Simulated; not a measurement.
# Ionisation energy and size from Ti⁺ to Rf⁺

How do ionisation energy and radius run along this set of elements? Each needs two runs, the species and its ion; the difference of their energies is the Δ-SCF value.

The numbers are computed with a radial shooting solver on a logarithmic mesh, Libxc functionals (Dirac Kohn-Sham, PBEsol, spin-unpolarised, spherical densities, finite nucleus; open shells fill j = l - 1/2 first), except any that are marked as measured or tabulated.

**The experiment to reproduce.**

NIST Atomic Spectra Database reports: ionisation energy of Ti⁺ 13.5755 ± 0.0025 eV; ionisation energy of Zr⁺ 13.13 eV.

The runs below are set against these values where they give the same quantity.

### 1 Starting point

| Quantity | Value |
| --- | --- |
| species | Ti⁺, Zr⁺, Hf⁺, Rf⁺ |
| runs | 8, each species and its next ion |

In the logs a row gives level, spin channel, occupation and eigenvalue; Etot, Ekin, Encl (electron-nucleus), Eh (Hartree) and Exc are energies, all in hartree; err is the last residual, it the number of iterations.

### 2 Ti⁺, [Ar] 3d2 4s1

The run's settings:

```text
Z 22
configuration [Ar] 3d2 4s1
relativity Dirac
functional pbe_sol,pbe_sol
spin unpolarised
j_filling energy
nucleus finite rms 3.5921 fm
c 137.035999084
```

Standard output:

```text
1s1/2   1   2.0000        -178.94816653
2s1/2   1   2.0000         -19.96661002
2p1/2   1   2.0000         -16.71628006
2p3/2   1   4.0000         -16.50449537
3s1/2   1   2.0000          -2.56197888
3p1/2   1   2.0000          -1.70844992
3p3/2   1   4.0000          -1.68424871
3d3/2   1   2.0000          -0.41900855
3d5/2   1   0.0000          -0.41722051
4s1/2   1   1.0000          -0.38023430
Etot -852.3376165925943
Ekin 860.5464322110413
Encl -2023.207687844301
Eh 351.1149812750689
Exc -40.791342234403345
err 2.2879414477036787e-09
it 14
```

4s1/2 is the highest filled level (-10.347 eV).

From the orbitals of this run (lengths in bohr):

| level | occupation | energy (eV) | <r> | outermost maximum (interpolated) | 90 % within | nodes |
| --- | --- | --- | --- | --- | --- | --- |
| 2p1/2 | 2 | -454.87 | 0.2883 | 0.218 | 0.475 | 0 |
| 2p3/2 | 4 | -449.11 | 0.2909 | 0.220 | 0.478 | 0 |
| 3s1/2 | 2 | -69.715 | 1.008 | 0.870 | 1.51 | 2 |
| 3p1/2 | 2 | -46.489 | 1.081 | 0.898 | 1.67 | 1 |
| 3p3/2 | 4 | -45.831 | 1.089 | 0.905 | 1.68 | 1 |
| 3d3/2 | 2 | -11.402 | 1.517 | 0.978 | 2.65 | 0 |
| 3d5/2 | 0 | -11.353 | 1.521 | 0.980 | 2.66 | 0 |
| 4s1/2 | 1 | -10.347 | 3.181 | 2.75 | 4.70 | 3 |

The radial density on a logarithmic grid:

| r (bohr) | 4πr²ρ (e/bohr) |
| --- | --- |
| 0.00262 | 0.5953 |
| 0.00391 | 1.239 |
| 0.00584 | 2.507 |
| 0.00871 | 4.867 |
| 0.0130 | 8.884 |
| 0.0194 | 14.80 |
| 0.0289 | 21.55 |
| 0.0431 | 25.92 |
| 0.0643 | 24.49 |
| 0.0968 | 19.95 |
| 0.144 | 21.89 |
| 0.215 | 27.88 |
| 0.321 | 21.57 |
| 0.479 | 9.348 |
| 0.715 | 9.308 |
| 1.07 | 9.124 |
| 1.59 | 3.565 |
| 2.37 | 0.9892 |
| 3.54 | 0.3932 |
| 5.33 | 0.06480 |

### 3 Ti²⁺, [Ar] 3d2

Input: that of step 2 with these lines changed.

```diff
@@ -1,3 +1,3 @@
 Z 22
-configuration [Ar] 3d2 4s1
+configuration [Ar] 3d2
 relativity Dirac
```

Standard output:

```text
1s1/2   1   2.0000        -179.27106158
2s1/2   1   2.0000         -20.28175467
2p1/2   1   2.0000         -17.03211058
2p3/2   1   4.0000         -16.82027707
3s1/2   1   2.0000          -2.87736341
3p1/2   1   2.0000          -2.02325280
3p3/2   1   4.0000          -1.99901152
3d3/2   1   2.0000          -0.72180458
3d5/2   1   0.0000          -0.71989709
Etot -851.842703211346
Ekin 860.0597823717887
Encl -2015.9255625336855
Eh 344.65328739696156
Exc -40.63021044641087
err 7.684076921808246e-11
it 15
```

Ionisation energy of Ti⁺: 13.467 eV.

### 4 Zr⁺, [Kr] 4d2 5s1

The run's settings:

```text
Z 40
configuration [Kr] 4d2 5s1
relativity Dirac
functional pbe_sol,pbe_sol
spin unpolarised
j_filling energy
nucleus finite rms 4.2694 fm
c 137.035999084
```

Standard output:

```text
1s1/2   1   2.0000        -654.56786158
2s1/2   1   2.0000         -90.89478718
2p1/2   1   2.0000         -83.24320605
2p3/2   1   4.0000         -80.09121168
3s1/2   1   2.0000         -15.09021289
3p1/2   1   2.0000         -12.24217000
3p3/2   1   4.0000         -11.74008585
3d3/2   1   4.0000          -6.71380806
3d5/2   1   6.0000          -6.62205489
4s1/2   1   2.0000          -2.24383650
4p1/2   1   2.0000          -1.47983812
4p3/2   1   4.0000          -1.41436402
4d3/2   1   2.0000          -0.36940749
4d5/2   1   0.0000          -0.36422583
5s1/2   1   1.0000          -0.36596393
Etot -3596.6083543161462
Ekin 3716.432483147104
Encl -8672.642783579786
Eh 1471.4470355689602
Exc -111.84508945242425
err 8.51807068980123e-10
it 15
```

5s1/2 is the highest filled level (-9.958 eV).

### 5 Zr²⁺, [Kr] 4d2

Input: that of step 4 with these lines changed.

```diff
@@ -1,3 +1,3 @@
 Z 40
-configuration [Kr] 4d2 5s1
+configuration [Kr] 4d2
 relativity Dirac
```

Standard output:

```text
1s1/2   1   2.0000        -654.85937988
2s1/2   1   2.0000         -91.18301334
2p1/2   1   2.0000         -83.53169058
2p3/2   1   4.0000         -80.37963520
3s1/2   1   2.0000         -15.37836174
3p1/2   1   2.0000         -12.53029322
3p3/2   1   4.0000         -12.02818157
3d3/2   1   4.0000          -7.00170223
3d5/2   1   6.0000          -6.90994212
4s1/2   1   2.0000          -2.52978947
4p1/2   1   2.0000          -1.76495314
4p3/2   1   4.0000          -1.69925002
4d3/2   1   2.0000          -0.63649694
4d5/2   1   0.0000          -0.63075180
Etot -3596.1346129374574
Ekin 3715.9511922509305
Encl -8660.799150209767
Eh 1460.3961571201787
Exc -111.68281209879964
err 1.4623381923979705e-09
it 14
```

E(Zr²⁺) − E(Zr⁺) = 12.891 eV.

### 6 Hf⁺, [Xe] 4f14 5d1 6s2

The run's settings:

```text
Z 72
configuration [Xe] 4f14 5d1 6s2
relativity Dirac
functional pbe_sol,pbe_sol
spin unpolarised
j_filling energy
nucleus finite rms 5.347 fm
c 137.035999084
```

Standard output:

```text
1s1/2   1   2.0000       -2394.68970819
2s1/2   1   2.0000        -409.58969299
2p1/2   1   2.0000        -391.32011190
2p3/2   1   4.0000        -347.54804683
3s1/2   1   2.0000         -93.57277439
3p1/2   1   2.0000         -85.45024301
3p3/2   1   4.0000         -76.07107862
3d3/2   1   4.0000         -62.27971894
3d5/2   1   6.0000         -60.23325666
4s1/2   1   2.0000         -19.10767631
4p1/2   1   2.0000         -15.77771271
4p3/2   1   4.0000         -13.62845235
4d3/2   1   4.0000          -8.14659529
4d5/2   1   6.0000          -7.75300595
4f5/2   1   6.0000          -0.99143306
4f7/2   1   8.0000          -0.92725762
5s1/2   1   2.0000          -2.79512880
5p1/2   1   2.0000          -1.84823636
5p3/2   1   4.0000          -1.55848427
5d3/2   1   1.0000          -0.40412568
5d5/2   1   0.0000          -0.38334873
6s1/2   1   2.0000          -0.43551985
Etot -15090.81566151151
Ekin 16872.573115849762
Encl -37558.22137783616
Eh 5899.610298976751
Exc -304.7776985018605
err 4.949272864462355e-09
it 17
```

Highest occupied level: 5d3/2 at -10.997 eV.

### 7 Hf²⁺, [Xe] 4f14 5d2

Input: that of step 6 with these lines changed.

```diff
@@ -1,3 +1,3 @@
 Z 72
-configuration [Xe] 4f14 5d1 6s2
+configuration [Xe] 4f14 5d2
 relativity Dirac
```

Standard output:

```text
1s1/2   1   2.0000       -2394.90243174
2s1/2   1   2.0000        -409.79584374
2p1/2   1   2.0000        -391.52672416
2p3/2   1   4.0000        -347.75427424
3s1/2   1   2.0000         -93.78023472
3p1/2   1   2.0000         -85.65767403
3p3/2   1   4.0000         -76.27854638
3d3/2   1   4.0000         -62.48663574
3d5/2   1   6.0000         -60.44021918
4s1/2   1   2.0000         -19.31486216
4p1/2   1   2.0000         -15.98479552
4p3/2   1   4.0000         -13.83527965
4d3/2   1   4.0000          -8.35296981
4d5/2   1   6.0000          -7.95926750
4f5/2   1   6.0000          -1.19756815
4f7/2   1   8.0000          -1.13342247
5s1/2   1   2.0000          -3.00145071
5p1/2   1   2.0000          -2.05831007
5p3/2   1   4.0000          -1.77162128
5d3/2   1   2.0000          -0.62077366
5d5/2   1   0.0000          -0.59947844
Etot -15090.254550912057
Ekin 16871.7477809653
Encl -37542.251031082604
Eh 5884.966058957831
Exc -304.71735975258355
err 9.331213743723634e-09
it 16
```

Ionisation energy of Hf⁺: 15.269 eV.

### 8 Rf⁺, [Rn] 5f14 6d1 7s2

The run's settings:

```text
Z 104
configuration [Rn] 5f14 6d1 7s2
relativity Dirac
functional pbe_sol,pbe_sol
spin unpolarised
j_filling energy
nucleus finite rms 5.9532 fm
c 137.035999084
```

Standard output:

```text
1s1/2   1   2.0000       -5772.62234321
2s1/2   1   2.0000       -1132.76281628
2p1/2   1   2.0000       -1099.44738747
2p3/2   1   4.0000        -835.29765270
3s1/2   1   2.0000        -296.91788971
3p1/2   1   2.0000        -281.09167798
3p3/2   1   4.0000        -218.32080240
3d3/2   1   4.0000        -193.45423900
3d5/2   1   6.0000        -181.78958974
4s1/2   1   2.0000         -81.08410887
4p1/2   1   2.0000         -73.57242368
4p3/2   1   4.0000         -56.23226731
4d3/2   1   4.0000         -44.42578030
4d5/2   1   6.0000         -41.42501251
4f5/2   1   6.0000         -25.86613861
4f7/2   1   8.0000         -25.01339146
5s1/2   1   2.0000         -19.41765232
5p1/2   1   2.0000         -16.22103645
5p3/2   1   4.0000         -11.56401244
5d3/2   1   4.0000          -6.89478877
5d5/2   1   6.0000          -6.21485281
5f5/2   1   6.0000          -0.99023463
5f7/2   1   8.0000          -0.88044376
6s1/2   1   2.0000          -3.11575589
6p1/2   1   2.0000          -2.11920779
6p3/2   1   4.0000          -1.36438432
6d3/2   1   1.0000          -0.36760795
6d5/2   1   0.0000          -0.32696997
7s1/2   1   2.0000          -0.45635777
Etot -38703.9105247342
Ekin 51334.934420883495
Encl -103562.51121366338
Eh 14120.1745268303
Exc -596.5082587846107
err 3.6258215444017087e-10
it 16
```

Highest occupied level: 6d3/2 at -10.003 eV.

### 9 Rf²⁺, [Rn] 5f14 7s2

Input: that of step 8 with these lines changed.

```diff
@@ -1,3 +1,3 @@
 Z 104
-configuration [Rn] 5f14 6d1 7s2
+configuration [Rn] 5f14 7s2
 relativity Dirac
```

Standard output:

```text
1s1/2   1   2.0000       -5773.01389589
2s1/2   1   2.0000       -1133.15607517
2p1/2   1   2.0000       -1099.84063555
2p3/2   1   4.0000        -835.69094991
3s1/2   1   2.0000        -297.30885519
3p1/2   1   2.0000        -281.48279075
3p3/2   1   4.0000        -218.71165475
3d3/2   1   4.0000        -193.84554839
3d5/2   1   6.0000        -182.18076162
4s1/2   1   2.0000         -81.47474455
4p1/2   1   2.0000         -73.96307202
4p3/2   1   4.0000         -56.62292171
4d3/2   1   4.0000         -44.81648359
4d5/2   1   6.0000         -41.81570408
4f5/2   1   6.0000         -26.25661358
4f7/2   1   8.0000         -25.40386636
5s1/2   1   2.0000         -19.80821408
5p1/2   1   2.0000         -16.61166628
5p3/2   1   4.0000         -11.95505972
5d3/2   1   4.0000          -7.28630638
5d5/2   1   6.0000          -6.60658747
5f5/2   1   6.0000          -1.38112798
5f7/2   1   8.0000          -1.27094125
6s1/2   1   2.0000          -3.50762667
6p1/2   1   2.0000          -2.50794888
6p3/2   1   4.0000          -1.74252659
7s1/2   1   2.0000          -0.74732389
Etot -38703.379176197814
Ekin 51334.63250269562
Encl -103522.10258432159
Eh 14080.26682671117
Exc -596.175921283017
err 1.6082802220424888e-08
it 16
```

Ionisation energy of Rf⁺: 14.459 eV.

### 10 Summary of results

| species | configuration | Δ-SCF (eV) | NIST (eV) | −ε(HOMO) (eV) | its level | widest level | its <r> (bohr) |
| --- | --- | --- | --- | --- | --- | --- | --- |
| Ti⁺ | [Ar] 3d2 4s1 | 13.467 | 13.576 (exp.) | 10.347 | 4s1/2 | 4s1/2 | 3.18 |
| Zr⁺ | [Kr] 4d2 5s1 | 12.891 | 13.130 (exp.) | 9.958 | 5s1/2 | 5s1/2 | 3.41 |
| Hf⁺ | [Xe] 4f14 5d1 6s2 | 15.269 | 14.61 (theory) | 10.997 | 5d3/2 | 6s1/2 | 3.11 |
| Rf⁺ | [Rn] 5f14 6d1 7s2 | 14.459 | 14.35 (theory) | 10.003 | 6d3/2 | 7s1/2 | 3.03 |

Reference values: NIST Atomic Spectra Database (exp. measured, semi-emp. semi-empirical, theory a theoretical value adopted there). By these runs, which need not match the measured order, Hf⁺ holds its electron most tightly (15.269 eV) and Zr⁺ least (12.891 eV); the widest outer orbital is the 5s1/2 of Zr⁺. Against the measured or semi-empirical entries the Δ-SCF values err by -1.3 % on average (signed), at worst -1.8 % (Zr⁺). For Hf⁺, Rf⁺ the highest level isn't the widest one, so −ε(HOMO) and <r> belong to different orbitals, and Δ-SCF follows the ion's typed configuration. Spin polarisation and multiplet splitting are left out, so open shells lie too high by an amount that depends on their filling.

Run times: 8 timed runs behind this needed 0.07 to 0.2 s of wall time each (median 0.14 s), on one thread (processor not recorded).
